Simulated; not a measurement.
# SrCd: response to strain

Aim: deform SrCd (equal xx and yy strain of -1 %) and compute stress, forces and field gradients with LAPW, PAW and all-electron datasets made for the crystal.

Program: an electronic-structure code. Level of theory: DFT LDA, scalar-relativistic. These are calculated values, not measurements.

## Step 1: The system as given

Symmetry: Pm-3m, No. 221, cubic system. Conventional cell: a = 4.003 Å, b = 4.003 Å, c = 4.003 Å, α = 90.00°, β = 90.00°, γ = 90.00°. Sr (site symmetry m-3m) has 8 Cd at 3.47 Å as nearest neighbours. Around Cd (site symmetry m-3m) lie 8 Sr at 3.47 Å.

As a file:

```
Sr Cd
1.0
     4.00300    0.00000    0.00000
     0.00000    4.00300    0.00000
     0.00000    0.00000    4.00300
Sr Cd
1 1
Direct
  0.50000 0.50000 0.50000
  0.00000 0.00000 0.00000
```

Atoms are numbered in the order of the input: Sr1, Cd2.

## Step 2: The deformed structure

Space group Pm-3m before, P4/mmm after.

## Step 3: All-electron LAPW

input.yaml reads:

```yaml
crystal:
  lattice:
    - [3.96297, 0.0, 0.0]
    - [0.0, 3.96297, 0.0]
    - [0.0, 0.0, 4.003]
  atoms:
    - { symbol: Sr, position: [0.5, 0.5, 0.5] }
    - { symbol: Cd, position: [0.0, 0.0, 0.0] }
kpoints:
  mp_grid: { grid: [10, 10, 10] }
  band_path:
    path:
      - [0.0, 0.0, 0.0]
      - [0.0, 0.5, 0.0]
      - [0.5, 0.5, 0.0]
      - [0.0, 0.0, 0.0]
      - [0.0, 0.0, 0.5]
      - [0.0, 0.5, 0.5]
      - [0.5, 0.5, 0.5]
      - [0.0, 0.0, 0.5]
      - [0.0, 0.5, 0.0]
    npoints: 5
scf:
  occupations: { method: fermi_dirac, width: 0.08 }
hamiltonian:
  xc: lda
  pseudopotentials: { kind: all_electron, lapw: { basis_error: 0.0005 } }
output:
  forces: true
  stress: true
  eigenvalues: true
```

Started as:

```
$ dft run input.yaml --threads 1 --pin off --max-ram 3072MiB --backend cpu --events-out ev --progress --plain --runs-dir out
```

Standard output, cut to the lines that bear on the results:

```text
LAPW: plane waves up to 6.275 Å⁻¹, error target 5.0e-4 eV per atom; small_component_spin mean_spin; Sr in spheres of 1.632 Å, 26 of its electrons in bands, Dirac shells []; Cd in spheres of 1.811 Å, 20 of its electrons in bands, Dirac shells []
[...]
Pseudopotentials: kind: all_electron
Pseudopotential: Sr, LAPW, valence charge 26, Koelling and Harmon's equation, gaussian nucleus
Pseudopotential: Cd, LAPW, valence charge 20, Koelling and Harmon's equation, gaussian nucleus
Functional definition: SPW92
[...]
Crystal: 2 atoms, lattice volume = 62.868 Å³
Basis set: ecut = 150.0269043734565 eV, 251 PW (Γ), exchange–correlation at level 2
Bands: 28, of which v1, the nominal top of the filled ones, is band 23 counted from 1 (22 counted from 0)
Symmetry: 16 space group operations
Space group: P4/mmm (ITA 123), of the structure as read, at distance tolerance 4.0e-5 Å
k-points: 126 of 1000
[...]
SCF iter   1: F=—  HF=-238519.176712 eV  |F-HF|=—  |Δ(HF+E_count)|=         —  Δρ=5.33e-3  dr2=1.55e-2  ethr=3.39e-5  ⟨swp⟩=3.5  Hψ=23293  notcnv=0
[...]
SCF iter  10: F=-238519.036861 eV  HF=-238519.036861 eV  |F-HF|=2.62e-10  |Δ(HF+E_count)|=   5.99e-8  Δρ=2.26e-6  dr2=3.92e-9  ethr=8.17e-11  ⟨swp⟩=2.3  Hψ=11077  notcnv=0
[...]
NSCF: frozen V_eff on 41 k-points
SCF converged after 10 iterations
Free energy (F): -238519.036861 eV
[...]
E sigma→0 (E₀):  -238519.023841 eV
Entropy (-TS):   -0.026039 eV (-13.020 meV/atom)
Fermi energy:    10.309717 eV
[...]
--- Forces (eV/Å), atoms counted from 1 ---
  atom   1  Sr     0.00000000    -0.00000000     0.00000000
  atom   2  Cd     0.00000000     0.00000000     0.00000000
[...]
--- Stress (GPa, compression-positive) ---
       -1.474862       0.000000       0.000000
        0.000000      -1.474862       0.000000
        0.000000       0.000000      -1.761527
  P = ⅓ Tr σ = -1.5704 GPa (-15.704 kbar)
--- Band table (eV; the first three rows and the last of 126) ---
[...]
```

It took 31 s on 1 thread of Arm Neoverse V2, shared host; peak memory 0.51 GiB.

Read from it: pressure -1.57 GPa; no gap.

## Step 4: PAW on the default files

input.yaml reads:

```yaml
crystal:
  lattice:
    - [3.96297, 0.0, 0.0]
    - [0.0, 3.96297, 0.0]
    - [0.0, 0.0, 4.003]
  atoms:
    - { symbol: Sr, position: [0.5, 0.5, 0.5] }
    - { symbol: Cd, position: [0.0, 0.0, 0.0] }
kpoints:
  mp_grid: { grid: [10, 10, 10] }
scf:
  occupations: { method: fermi_dirac, width: 0.08 }
hamiltonian:
  xc: lda
  pseudopotentials: { kind: paw }
output:
  forces: true
  stress: true
  eigenvalues: true
  efg: { contact_densities: true }
  write_density: true
  write_potential: true
  elf: true
  volumetric_format: npy
```

Started as:

```
$ dft run input.yaml --threads 1 --pin off --max-ram 3072MiB --backend cpu --events-out ev --progress --plain --runs-dir out
```

Standard output, cut to the lines that bear on the results:

```text
Sr, Cd: output.efg is read without spin–orbit coupling, which moves field gradients at and beside such atoms by some per cent and up to a factor of two; PAW files take it under magnetization.noncollinear and magnetization.spin_orbit
[...]
Pseudopotentials: kind: paw
Pseudopotential: Sr, paw, valence charge 10, recommended cutoff 420 eV (normal)
Pseudopotential: Cd, paw, valence charge 20, recommended cutoff 420 eV (normal)
Functional definition: SPW92
[...]
Crystal: 2 atoms, lattice volume = 62.868 Å³
Basis set: ecut = 420 eV, 1221 PW (Γ)
Bands: 19, of which v1, the nominal top of the filled ones, is band 15 counted from 1 (14 counted from 0)
Symmetry: 16 space group operations
Space group: P4/mmm (ITA 123), of the structure as read, at distance tolerance 4.0e-5 Å
k-points: 126 of 1000
[...]
  atom   1  Sr     0.00000000     0.00000000     0.00000000
  atom   2  Cd     0.00000000     0.00000000     0.00000000
[...]
--- Stress (GPa, compression-positive) ---
       -1.470602       0.000000       0.000000
        0.000000      -1.470602       0.000000
        0.000000       0.000000      -1.757342
  P = ⅓ Tr σ = -1.5662 GPa (-15.662 kbar)
--- PAW observables at the nuclei: V_zz in 10²¹ V/m², potentials from the cell's mean, atoms counted from 1 ---
  atom   1  Sr V_zz =    -0.172749   η = 0.0000   by run symmetry: allowed
            electrostatic potential = -5509.429439 V   contact ρ = 399279.761127 e/Å³
  atom   2  Cd V_zz =    +0.060102   η = 0.0000   by run symmetry: allowed
            electrostatic potential = -7705.294288 V   contact ρ = 1031803.329501 e/Å³
--- Band table (eV; the first three rows and the last of 126) ---
  k-point 0: bands = ["-93.3028", "-54.4239", "-54.4223", "-54.4223", "-26.4704", "-8.4363", "-8.4293", "-8.4293", "0.5080", "0.5104", "0.6679", "0.6679", "0.6742", "3.2303", "10.4733", "10.4804", "13.0558", "13.2264", "13.2264"]
[...]
```

Wall time 11 s (1 thread of Arm Neoverse V2, shared host); peak memory 0.43 GiB.

In short: pressure -1.57 GPa; no gap; Vzz Sr1 -0.17 (η = 0.00), Cd2 0.06 (η = 0.00) (10²¹ V/m²).

Density in a lattice plane of the grid's cell (edges 3.96 and 4.00 Å, at 0.000 of the third edge), which holds Cd.

Ten even steps from '0' (0.04 e/Å³) to '9' (26.61 e/Å³):
```
875310000000000000001357
543100000000000000000134
211000000000000000000011
000000000000000000000000
000000000000000000000000
000000000000000000000000
000000000000000000000000
000000000000000000000000
000000000000000000000000
000000000000000000000000
000000000000000000000000
000000000000000000000000
000000000000000000000000
000000000000000000000000
000000000000000000000000
000000000000000000000000
211000000000000000000011
543100000000000000000134
875310000000000000001357
986310000000000000001368
```
Columns run along the first of these edges and rows up along the second, over one cell in 24 and 20 even steps from the bottom left corner. Atoms in the plane (fractional): Cd at (0.00, 0.00).

ELF in the same plane.

Values, 12 rows by 12 columns:
```
0.74 0.60 0.41 0.24 0.27 0.34 0.36 0.34 0.27 0.24 0.41 0.60
0.46 0.41 0.30 0.23 0.31 0.35 0.35 0.35 0.31 0.23 0.30 0.41
0.27 0.25 0.24 0.29 0.33 0.31 0.28 0.31 0.33 0.29 0.24 0.25
0.25 0.27 0.31 0.34 0.30 0.22 0.17 0.22 0.30 0.34 0.31 0.27
0.34 0.34 0.35 0.32 0.21 0.13 0.10 0.13 0.21 0.32 0.35 0.34
0.37 0.37 0.35 0.29 0.18 0.10 0.07 0.10 0.18 0.29 0.35 0.37
0.34 0.34 0.35 0.32 0.21 0.13 0.10 0.13 0.21 0.32 0.35 0.34
0.25 0.27 0.31 0.34 0.30 0.22 0.17 0.22 0.30 0.34 0.31 0.27
0.27 0.25 0.24 0.29 0.33 0.31 0.28 0.31 0.33 0.29 0.24 0.25
0.46 0.41 0.30 0.23 0.31 0.35 0.35 0.35 0.31 0.23 0.30 0.41
0.74 0.60 0.41 0.24 0.27 0.34 0.36 0.34 0.27 0.24 0.41 0.60
0.92 0.74 0.46 0.26 0.25 0.33 0.36 0.33 0.25 0.26 0.46 0.74
```
Columns run along the first of these edges and rows up along the second, over one cell in 12 and 12 even steps from the bottom left corner. Atoms in the plane (fractional): Cd at (0.00, 0.00).

Both are smooth fields of the valence electrons: close to the nuclei they are not physical.

## Step 5: All-electron PAW on datasets made for the crystal

Edit input.yaml of step 4 so:

```diff
@@ -14,3 +14,3 @@
   xc: lda
-  pseudopotentials: { kind: paw }
+  pseudopotentials: { kind: all_electron, datasets: crystal }
 output:
@@ -20,5 +20 @@
   efg: { contact_densities: true }
-  write_density: true
-  write_potential: true
-  elf: true
-  volumetric_format: npy
```

Started as:

```
$ dft run input.yaml --threads 1 --pin off --max-ram 3072MiB --backend cpu --events-out ev --progress --plain --runs-dir out
```

Standard output, cut to the lines that bear on the results:

```text
[...]
band count auto-derived: 18 (N_el = 22.0; filled up to band 11; 15 by the electrons, moments and atoms)
Sr, Cd: output.efg is read without spin–orbit coupling, which moves field gradients at and beside such atoms by some per cent and up to a factor of two; PAW files take it under magnetization.noncollinear and magnetization.spin_orbit
[...]
Pseudopotentials: kind: all_electron
Pseudopotential: Sr, paw, valence charge 10, recommended cutoff 240 eV (normal), Koelling and Harmon's equation, gaussian nucleus
Pseudopotential: Cd, paw, valence charge 12, recommended cutoff 240 eV (normal), Koelling and Harmon's equation, gaussian nucleus
Functional definition: SPW92
[...]
Crystal: 2 atoms, lattice volume = 62.868 Å³
Basis set: ecut = 240 eV, 515 PW (Γ)
Bands: 18, of which v1, the nominal top of the filled ones, is band 11 counted from 1 (10 counted from 0)
[...]
--- Forces (eV/Å), atoms counted from 1 ---
  atom   1  Sr     0.00000000    -0.00000000     0.00000000
  atom   2  Cd    -0.00000000     0.00000000     0.00000000
[...]
--- Stress (GPa, compression-positive) ---
       -1.475840       0.000000       0.000000
        0.000000      -1.475840       0.000000
        0.000000       0.000000      -1.762437
  P = ⅓ Tr σ = -1.5714 GPa (-15.714 kbar)
--- PAW observables at the nuclei: V_zz in 10²¹ V/m², potentials from the cell's mean, atoms counted from 1 ---
  atom   1  Sr V_zz =    -0.171895   η = 0.0000   by run symmetry: allowed
            electrostatic potential = -5505.319404 V   contact ρ = 399342.008493 e/Å³
  atom   2  Cd V_zz =    +0.060174   η = 0.0000   by run symmetry: allowed
            electrostatic potential = -7701.239835 V   contact ρ = 1031759.752964 e/Å³
--- Band table (eV; the first three rows and the last of 126) ---
  k-point 0: bands = ["-25.2912", "-7.2587", "-7.2517", "-7.2517", "1.6890", "1.6915", "1.8497", "1.8497", "1.8560", "4.4064", "11.6504", "11.6575", "14.2305", "14.4010", "14.4010", "15.5697"]
[...]
```

Run time: 14 s. Hardware: 1 thread of Arm Neoverse V2, shared host; peak memory 0.56 GiB.

This run gives: pressure -1.57 GPa; no gap; Vzz Sr1 -0.17 (η = 0.00), Cd2 0.06 (η = 0.00) (10²¹ V/m²).

## Step 6: Stress and forces compared

Stress (GPa, compression positive):

```csv
method,xx,yy,zz,yz,xz,xy
LAPW,-1.47,-1.47,-1.76,0.00,0.00,0.00
PAW,-1.47,-1.47,-1.76,0.00,0.00,0.00
crystal datasets,-1.48,-1.48,-1.76,0.00,0.00,0.00
```

| method | pressure (GPa) | Vzz Sr1 (10²¹ V/m²) | Vzz Cd2 (10²¹ V/m²) | SCF cycles, all passes |
| --- | --- | --- | --- | --- |
| LAPW | -1.57 | – | – | 10 |
| PAW | -1.57 | -0.17 | 0.06 | 6 |
| crystal datasets | -1.57 | -0.17 | 0.06 | 8 |

## Step 7: Results

| quantity | value |
| --- | --- |
| pressure | LAPW -1.57, PAW -1.57, crystal datasets -1.57 GPa |
| largest shear or deviatoric stress (LAPW) | 0.19 GPa |

**Reading.** The largest part of the stress beyond the pressure is 0.19 GPa in size, in the zz component; the atoms are carried along and not relaxed. No run of the undeformed cell stands beside it, so the pressure holds what the given cell had before the change. PAW: stress within 0.01 GPa of LAPW. Crystal datasets: stress within 0.01 GPa of LAPW.
